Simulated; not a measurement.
# MnPt3: how settings move the results, part 3 of 3

This session on MnPt3 sets out to see how the ratio of density to wavefunction cutoff moves the results, then make a cell with atoms moved and axes strained at random.

DFT PBEsol, scalar-relativistic, plane waves, PAW. Earlier steps stand in the parts before.

## 6. What the ratio of density to wavefunction cutoff changes

Energies are per atom, extrapolated to zero smearing, and count from the run at 9. Pressure is positive in compression.

```
ratio  ΔE (meV/atom)  pressure (GPa)  cell moment (μB)  SCF cycles  CPU time
    2          -0.09           -4.41              4.19          11      97 s
    3          -0.01           -4.43              4.19          11   1.8 min
    9           0.00           -4.43              4.19          11      74 s
```

The times were taken beside other jobs on the same host; read them as orders of magnitude.

## 7. Atoms moved at random, cell strained

input.yaml

```yaml
crystal:
  lattice:
    - [3.8753724971, -0.040371327, 0.0149396939]
    - [-0.040371327, 3.8473124531, 0.0070504572]
    - [0.0149396939, 0.0070504572, 3.9200393449]
  atoms:
    - { symbol: Mn, position: [-0.0021557901, -0.0022005657, -0.0166655628], spin: 4.11 }
    - { symbol: Pt, position: [-0.011318624, 0.5259800727, 0.5130614918], spin: 0.16 }
    - { symbol: Pt, position: [0.5084709702, -0.0019744007, 0.48845629], spin: 0.16 }
    - { symbol: Pt, position: [0.5126114953, 0.496510855, 0.0057651006], spin: 0.16 }
basis:
  ecutwfc: 420
kpoints:
  mp_grid: { grid: [8, 8, 8] }
hamiltonian:
  xc: pbesol
scf:
  occupations: { method: gaussian, width: 0.1 }
output:
  forces: true
  stress: true
  eigenvalues: true
  populations: true
magnetization:
  spin_polarized: true
```

Started as:

```
$ dft run input.yaml --threads 1 --pin off --max-ram 2560MiB --backend cpu --events-out ev --progress --plain --runs-dir out
```

The log of the run:

```text
Warning: RAYON_NUM_THREADS=1 ignored (pool sized by the plan → 1); use --threads N
Engine: dft, x86_64-unknown-linux-gnu
Pseudopotentials: kind: paw
Pseudopotential: Mn, paw, valence charge 15, recommended cutoff 420 eV (normal), Mn.paw
Pseudopotential: Pt, paw, valence charge 18, recommended cutoff 420 eV (normal), Pt.paw
Functional definition: PBEsol
  exchange = pbesol_x
  correlation = pbesol_c
Crystal: 4 atoms, lattice volume = 58.439 Å³
Basis set: ecut = 420 eV, 1161 PW (Γ), exchange–correlation on 54×54×54 points (8 copies of the dense FFT grid, shifted against one another)
Bands: 45, of which v1, the nominal top of the filled ones, is band 35 counted from 1 (34 counted from 0)
Symmetry: 1 space group operations
Space group: P1 (ITA 1), of the structure as read, at distance tolerance 3.9e-5 Å
Magnetic group: BNS 1.1 (UNI 1), of the structure as read, at distance tolerance 3.9e-5 Å
k-points: 260 of 512 (time reversal used)
Non-local potential: Mn, projectors of the file, l = 0: 3, l = 1: 2, l = 2: 3, l = 3: 1
Non-local potential: Pt, projectors of the file, l = 0: 3, l = 1: 2, l = 2: 2, l = 3: 1
PAW form: soft (Blöchl's): semilocal exchange-correlation on the pseudo side does not see the compensation charge
PAW frozen core: Mn, regenerated for the run's functional, and the local potential with it (the file was generated under x = pbe(κ = 0.804, μ = 0.2195149727645171), c = pbe(β = 0.06672455060314922))
PAW frozen core: Pt, regenerated for the run's functional, and the local potential with it (the file was generated under x = pbe(κ = 0.804, μ = 0.2195149727645171), c = pbe(β = 0.06672455060314922))
PAW one-centre angular grid: Mn, 590 points (default); XC on 64 Gauss nodes
PAW one-centre angular grid: Pt, 590 points (default); XC on 64 Gauss nodes
Initial density: superposition of atomic densities (chi_scale 0.1, normalization cell, long waves kept (reshape's long-wave potential 0.00 eV rms))
Starting moments: Σ|m| = 4.59 μB on 4 of 4 sites
Initial wavefunctions: pseudopotential atomic-orbital guess
Functional: x = pbesol(κ = 0.804, μ = 0.12345679012345678), c = pbesol(β = 0.046)
SCF iter   1: F=—  HF=-41022.662207 eV  |F-HF|=—  |Δ(HF+E_count)|=         —  Δρ=8.08e-2 (↑6.98e-2 ↓8.08e-2)  dr2=1.87e1  dr2_m=4.41e-2  M=4.282 μB ∫|m|=4.357 μB  β_m=0.30  ethr=3.10e-3  ⟨swp⟩=5.6  Hψ=76421  notcnv=0  defer=344
Mixer restart at iter 1: flushing history
preconditioner: auto → Kerker (q_TF=auto, 2.805 Å⁻¹)  [metal: Δε(μ)=0.008 eV  Ē_g=9.372 eV  σ=0.100 eV  W_gap=0.04  n_scr=22 (ndim 8)  ℏωp=29.5 eV  f_vac=0.000  D(μ)=2.77/eV (n_scr^D=26)]
spin=Collinear: Kerker preconditioning applied to the charge; magnetization (m = ρ↑ − ρ↓) channel mixes plain (no charge-response kernel on spin).
SCF iter   2: F=—  HF=-41022.396858 eV  |F-HF|=—  |Δ(HF+E_count)|=   2.65e-1  Δρ=5.27e-2 (↑4.02e-2 ↓5.27e-2)  dr2=8.08e0  dr2_m=2.87e-2  M=4.246 μB ∫|m|=4.350 μB  β_m=0.52  ethr=3.10e-3  ⟨swp⟩=2.5  Hψ=41003  notcnv=0  defer=1944
SCF iter   3: F=—  HF=-41021.364875 eV  |F-HF|=—  |Δ(HF+E_count)|=    1.03e0  Δρ=1.25e-2 (↑1.22e-2 ↓1.25e-2)  dr2=7.29e-1  dr2_m=1.47e-3  M=4.244 μB ∫|m|=4.406 μB  β_m=0.57  ethr=3.10e-3  ⟨swp⟩=2.6  Hψ=40727  notcnv=0  defer=1898
SCF iter   4: F=—  HF=-41021.159373 eV  |F-HF|=—  |Δ(HF+E_count)|=   2.06e-1  Δρ=9.30e-3 (↑8.74e-3 ↓9.30e-3)  dr2=1.17e-1  dr2_m=1.13e-3  M=4.207 μB ∫|m|=4.391 μB  β_m=0.77  ethr=1.06e-3  ⟨swp⟩=2.1  Hψ=31105  notcnv=0  defer=1854
SCF iter   5: F=—  HF=-41021.273719 eV  |F-HF|=—  |Δ(HF+E_count)|=   1.14e-1  Δρ=5.40e-3 (↑2.38e-3 ↓5.40e-3)  dr2=2.95e-2  dr2_m=1.74e-3  M=4.181 μB ∫|m|=4.372 μB  β_m=0.88  ethr=1.69e-4  ⟨swp⟩=2.0  Hψ=38441  notcnv=0  defer=1852
SCF iter   6: F=—  HF=-41021.287768 eV  |F-HF|=—  |Δ(HF+E_count)|=   1.40e-2  Δρ=2.61e-3 (↑2.61e-3 ↓4.60e-4)  dr2=2.85e-3  dr2_m=9.43e-4  M=4.189 μB ∫|m|=4.384 μB  β_m=0.94  ethr=4.27e-5  ⟨swp⟩=2.0  Hψ=43159  notcnv=0  defer=1853
SCF iter   7: F=—  HF=-41021.287407 eV  |F-HF|=—  |Δ(HF+E_count)|=   3.61e-4  Δρ=4.43e-4 (↑3.50e-4 ↓4.43e-4)  dr2=2.95e-4  dr2_m=5.42e-6  M=4.186 μB ∫|m|=4.382 μB  β_m=0.85  ethr=4.12e-6  ⟨swp⟩=2.0  Hψ=27957  notcnv=0  defer=1853
SCF iter   8: F=—  HF=-41021.287318 eV  |F-HF|=—  |Δ(HF+E_count)|=   8.94e-5  Δρ=1.44e-4 (↑1.34e-4 ↓1.44e-4)  dr2=8.80e-6  dr2_m=8.34e-6  M=4.184 μB ∫|m|=4.380 μB  β_m=0.93  ethr=4.28e-7  ⟨swp⟩=2.0  Hψ=31953  notcnv=0  defer=1853
SCF iter   9: F=—  HF=-41021.287316 eV  |F-HF|=—  |Δ(HF+E_count)|=   1.78e-6  Δρ=9.05e-5 (↑9.05e-5 ↓2.91e-5)  dr2=3.57e-6  dr2_m=1.62e-6  M=4.184 μB ∫|m|=4.380 μB  β_m=0.91  ethr=1.28e-8  ⟨swp⟩=1.7  Hψ=27856  notcnv=0  defer=1853
SCF iter  10: F=—  HF=-41021.287316 eV  |F-HF|=—  |Δ(HF+E_count)|=   3.47e-7  Δρ=3.32e-5 (↑3.32e-5 ↓7.68e-6)  dr2=7.40e-7  dr2_m=1.63e-7  M=4.184 μB ∫|m|=4.380 μB  β_m=0.94  ethr=5.18e-9  ⟨swp⟩=1.0  Hψ=23406  notcnv=0  defer=1853
SCF iter  11: F=—  HF=-41021.287316 eV  |F-HF|=—  |Δ(HF+E_count)|=   9.38e-8  Δρ=2.36e-6 (↑2.36e-6 ↓2.31e-6)  dr2=1.14e-8  dr2_m=1.22e-10  M=4.184 μB ∫|m|=4.380 μB  β_m=0.91  ethr=1.07e-9  ⟨swp⟩=2.2  Hψ=33395  notcnv=0  defer=1853
SCF iter  12: F=-41021.287316 eV  HF=-41021.287316 eV  |F-HF|=1.09e-10  |Δ(HF+E_count)|=   1.61e-9  Δρ=3.59e-7 (↑3.59e-7 ↓3.48e-7)  dr2=2.34e-10  dr2_m=3.93e-12  M=4.184 μB ∫|m|=4.380 μB  ethr=1.66e-11  ⟨swp⟩=8.2  Hψ=95410  notcnv=0
SCF 1 converged in 12 iterations: F = -41021.287316 eV  dr2 = 2.34e-10
SCF converged after 12 iterations
Magnetization: 4.1840 μB (36.5920 up, 32.4080 down)
Absolute magnetization: 4.3816 μB (∫|ρ↑−ρ↓|, with the PAW one-centre terms)
Spin contamination: 0.1944 ħ² per cell (⟨S²⟩ above its minimum at these occupations)
Per-site moments (μB) at R_I (Å): [(3.64085076633225, 1.069128821876813), (0.15576451440773192, 1.069128821876813), (0.14970327789381457, 1.084681616748345), (0.16096540495556017, 1.0978027425466095)]
Free energy (F): -41021.287316 eV
Harris-Foulkes:  -41021.287316 eV  (|F-HF|=1.09e-10)
Internal energy: -41021.274996 eV  (E = F + TS)
E sigma→0 (E₀):  -41021.281156 eV
Entropy (-TS):   -0.012319 eV (-3.080 meV/atom)
Fermi energy:    21.676953 eV
--- Per-component energies (eV) ---
  E_band       = -616.351860
  E_kinetic    = 2217.655352
  E_local      = -6219.248810  (includes V_loc(G=0)·N_el)
  E_nonlocal   = 855.571239
  E_hartree    = 2379.195713
  E_xc         = -894.683767
  E_vxc        = -1053.340082  (∫ρ·V_xc dr)
  E_paw        = -29222.353585  (= ΣΔE_a)
  E_vpaw       = -1175.381271  (= ΣTr[D̂ρ^β])
  E_aug_tail   = 0.000541  (compensation charges beyond the density's cutoff)
  E_ewald      = -10138.442274
  E_core_change = 1.030594  (= ΣΔE_core)
  E_smearing   = -0.012319  (= −TS)
  E_closure    = 0.000000  (closes the sum)
  Σ components = -41021.287316   (vs F -41021.287316, Δ=0.00e0)
--- Forces (eV/Å), atoms counted from 1 ---
  atom   1  Mn     0.32054001     0.39933263     0.48505573
  atom   2  Pt     1.29479366    -1.23362239    -0.66152162
  atom   3  Pt    -0.69560126     0.79364001     0.46063014
  atom   4  Pt    -0.91972904     0.04065200    -0.28416005
  max |Σ_I F_I| component: 4.19e-6 eV/Å
--- Stress (GPa, compression-positive) ---
        0.706532       1.955056      -1.187855
        1.955056       2.142558       0.067268
       -1.187855       0.067268      -1.291377
  P = ⅓ Tr σ = 0.5192 GPa (5.192 kbar)
--- Band table (eV; the first three rows and the last of 520) ---
  k-point 0 ↑: bands = ["-76.9240", "-76.8859", "-76.8749", "-58.9646", "-31.3131", "-31.3028", "-31.2851", "-31.0483", "-31.0432", "-31.0297", "-30.9352", "-30.9271", "-30.9226", "-27.8313", "-27.8261", "-27.8241", "11.7204", "14.5234", "15.1375", "15.1867", "15.3455", "15.3716", "15.3871", "18.1489", "18.2641", "18.4105", "19.9886", "20.1583", "21.2575", "21.3130", "21.5150", "21.5294", "21.5976", "21.6885", "22.1367", "22.2475", "22.3147", "23.3061", "23.4833", "23.7049", "29.9692", "30.3180", "31.8662", "32.6628", "32.8275"]
  k-point 1 ↑: bands = ["-76.9228", "-76.8868", "-76.8753", "-58.9646", "-31.3067", "-31.2933", "-31.2751", "-31.0550", "-31.0441", "-31.0278", "-30.9487", "-30.9299", "-30.9279", "-27.8320", "-27.8269", "-27.8244", "11.9217", "14.6496", "15.1929", "15.3338", "15.4227", "15.4946", "15.5148", "18.0583", "18.3236", "18.4861", "19.8493", "20.1783", "20.8342", "20.8671", "21.1078", "21.2218", "21.5499", "21.5991", "21.6949", "21.7525", "22.3193", "22.4474", "24.5180", "24.6822", "30.1741", "30.3645", "32.1295", "32.7471", "32.9734"]
  k-point 2 ↑: bands = ["-76.9196", "-76.8893", "-76.8760", "-58.9646", "-31.2905", "-31.2708", "-31.2430", "-31.0703", "-31.0486", "-31.0254", "-30.9849", "-30.9411", "-30.9367", "-27.8339", "-27.8286", "-27.8253", "12.5003", "14.9761", "15.3235", "15.6203", "15.7390", "15.8662", "15.8990", "17.7668", "18.5305", "18.6812", "19.3618", "19.6736", "19.7960", "20.2760", "20.3910", "20.7030", "20.9456", "21.1391", "21.1841", "21.3437", "21.6193", "22.3349", "26.1387", "26.2709", "29.8863", "30.0242", "32.1760", "32.3251", "32.8071"]
  k-point 259 ↓: bands = ["-76.8030", "-76.7885", "-76.7871", "-54.9671", "-31.3339", "-31.1230", "-31.1026", "-31.0909", "-30.8734", "-30.8490", "-30.7987", "-30.7810", "-30.7789", "-23.9182", "-23.9122", "-23.8983", "14.8401", "14.8521", "14.9356", "15.0703", "17.6762", "17.7988", "17.9443", "18.7621", "18.8155", "18.9400", "19.5189", "19.6857", "21.0650", "21.1680", "21.3402", "21.4365", "21.8856", "21.9735", "22.0417", "23.5946", "23.6462", "23.7311", "24.0304", "24.0631", "27.5680", "27.6495", "27.9041", "30.0862", "36.5391"]
--- Löwdin populations: 4 sites ---
  site symbol       q [e]    m [muB]
     0     Mn     14.4873     3.8015
     1     Pt     17.9422     0.1480
     2     Pt     17.9455     0.1408
     3     Pt     17.9492     0.1525
  spilling = 0.009795 (of n_electrons = 69.000000)
```

Wall time 6 min (1 thread of Intel Xeon at 2.50GHz (Skylake/Cascade Lake), shared host); peak memory 1.1 GiB.

Per atom:

```
atom  moment in the atom's sphere (μB)  Löwdin electrons
 Mn1                              3.64             14.49
 Pt2                              0.16             17.94
 Pt3                              0.15             17.95
 Pt4                              0.16             17.95
```

The Löwdin counts miss 0.68 of the 69 electrons, which the atomic orbitals do not span, so they are no charges.

The change: all atoms moved at random (spread 0.04 Å), cell strained at random (1 %), on a 8×8×8 mesh.

This run gives -10255.3203 eV/atom at zero smearing, pressure 0.52 GPa, largest force 1.907 eV/Å and no gap on the mesh. Site moments in spheres: Mn +3.64, Pt +0.16 (×2), Pt +0.15 μB; cell moment 4.18 μB.

## 8. Outcome

The summary covers parts 1 to 3.

```
                                                                   quantity                                                                               value
ratio of density to wavefunction cutoff: within 10 and 1 meV/atom of 9 from                                                                                2; 2
                                                             displaced cell  pressure 0.5 GPa, no gap on the mesh, moments Mn +3.64, Pt +0.16 (×2), Pt +0.15 μB
```

What this shows: Over the range tried, the ratio of density to wavefunction cutoff moves the energy by 0.09 meV/atom at most. Spin-orbit coupling is left out for Pt. The settings are coarse, so take the values as rough.
